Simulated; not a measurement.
# EuIn under changes of volume

One of the cells (30.963 Å³/atom); the others are scaled copies at fixed shape and fractional positions:

```
Eu In
1.0
     3.79456    0.00000    0.00000
     0.00000    3.79456    0.00000
     0.00000    0.00000    4.30074
Eu In
1 1
Direct
  0.00000 0.00000 0.00000
  0.50000 0.50000 0.50000
```

The cell comes from a database or a generator and needn't be the stable form of this composition.

* Program: an electronic-structure code
* Functional: PBE
* Potentials or basis: built-in PAW
* Cutoff: 420 eV (not typed: the program's choice for these potentials)
* k mesh: 7 × 7 × 6
* Occupations: fermi-dirac, width 0.05 eV
* Spin: collinear spin, ferromagnetic start
* Starting moments: [7.0, 0.0] μB

```csv
volume (Å³/atom),energy over the lowest point (meV/atom),pressure (GPa),moment (μB per cell)
29.105,9.58,2.1,7.00
29.724,3.32,1.2,7.00
30.343,0.23,0.4,7.00
30.963,0.00,-0.3,7.00
31.582,2.29,-0.9,7.01
32.201,6.85,-1.5,7.01
32.820,?,?,?
```

Task: What does the run at 32.820 Å³/atom give?

Result: Energy over the lowest point 13.43 meV/atom; pressure -1.9 GPa; moment 7.02 μB per cell.

Worked out: A Birch-Murnaghan fit of order 3 (a polynomial in V^(-2/3)) to the other rows has its minimum at 30.71 Å³/atom with B0 = V·E''(V) = 34 GPa and B' = 4.6 at fixed shape and positions, which overstates the stiffness. It gives 13.43 meV/atom at 32.820 Å³/atom, against the run's 13.43, and -dE/dV = -1.9 GPa, against -1.9. 

Energies are extrapolated to zero smearing.

Caveats: without U or exact exchange the f levels are misplaced, which can shift volumes.

Timing: 7 timed runs behind this (PBE single point; inputs of 2 atoms) needed 6.2 to 8.4 s of wall time each (median 7.1 s), on 2 threads of Arm Neoverse V1. Launch command: `dft run input.yaml --threads 2 --pin off --max-ram 5120MiB --backend cpu --events-out ev --progress --plain --runs-dir out`. The hosts were shared, and the program was a development build.
